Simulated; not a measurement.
The system is BIr.

```
Ir B
1.0
     3.04211    0.00000    0.00000
    -1.52105    2.63454    0.00000
     0.00000    0.00000    2.70297
Ir B
1 1
Direct
  0.66667 0.33333 0.00000
  0.00000 0.00000 0.50000
```

The cell comes from a database or a generator and needn't be the stable form of this composition.

```yaml
Program: an electronic-structure code
Task: relaxation of cell and atoms
Functional: PBEsol
Potentials_or_basis: built-in PAW
Cutoff: "420 eV (not typed: the program's choice for these potentials)"
k_mesh: 10 × 10 × 10
Occupations: fermi-dirac, width 0.05 eV
Spin: no spin polarisation
Hubbard_terms: Ir d U = 8 eV
```

At the start: volume 10.83 Å³/atom.

Problem. How do energy, volume and symmetry change on relaxing?

Solution. It ends after 6 steps and the volume is 10.65 Å³/atom (-1.6 %); space group P-6m2 (No. 187, to 0.05 Å).

Step by step:
| step | energy change (eV) | largest force (eV/Å) | volume (Å³) |
| --- | --- | --- | --- |
| 1 | 0.0000 | 0.0000 | 21.66 |
| 2 | -0.0036 | 0.0000 | 21.14 |
| 3 | -0.0093 | 0.0000 | 21.33 |
| 4 | -0.0093 | 0.0000 | 21.31 |
| 5 | -0.0093 | 0.0000 | 21.31 |
| 6 | -0.0090 | 0.0000 | 21.31 |

Final structure:
```
Ir B
1.0
     3.00935    0.00000    0.00000
    -1.50467    2.60617    0.00000
     0.00000    0.00000    2.71671
Ir B
1 1
Cartesian
  1.5047 0.8687 0.0000
  0.0000 0.0000 1.3584
```

Caveat: the plane-wave basis is chosen anew once the cell has moved, so the energies of steps on either side of that aren't comparable; U without spin polarisation on a metal has little footing; the PAW data sets come from PBE, with cores solved anew for the run's functional, which leaves a small shift of forces and pressure; the U is typed as a test and isn't derived for this compound.

Cost: the PBEsol+U cell relaxation behind this (2 atoms in its input) took 12 s on 2 threads of Arm Neoverse V2, with a peak memory of 0.32 GiB. Launch command: `dft run input.yaml --threads 2 --pin off --max-ram 5632MiB --backend cpu --events-out ev --progress --plain --runs-dir out`. The host was shared, and the program was a development build.
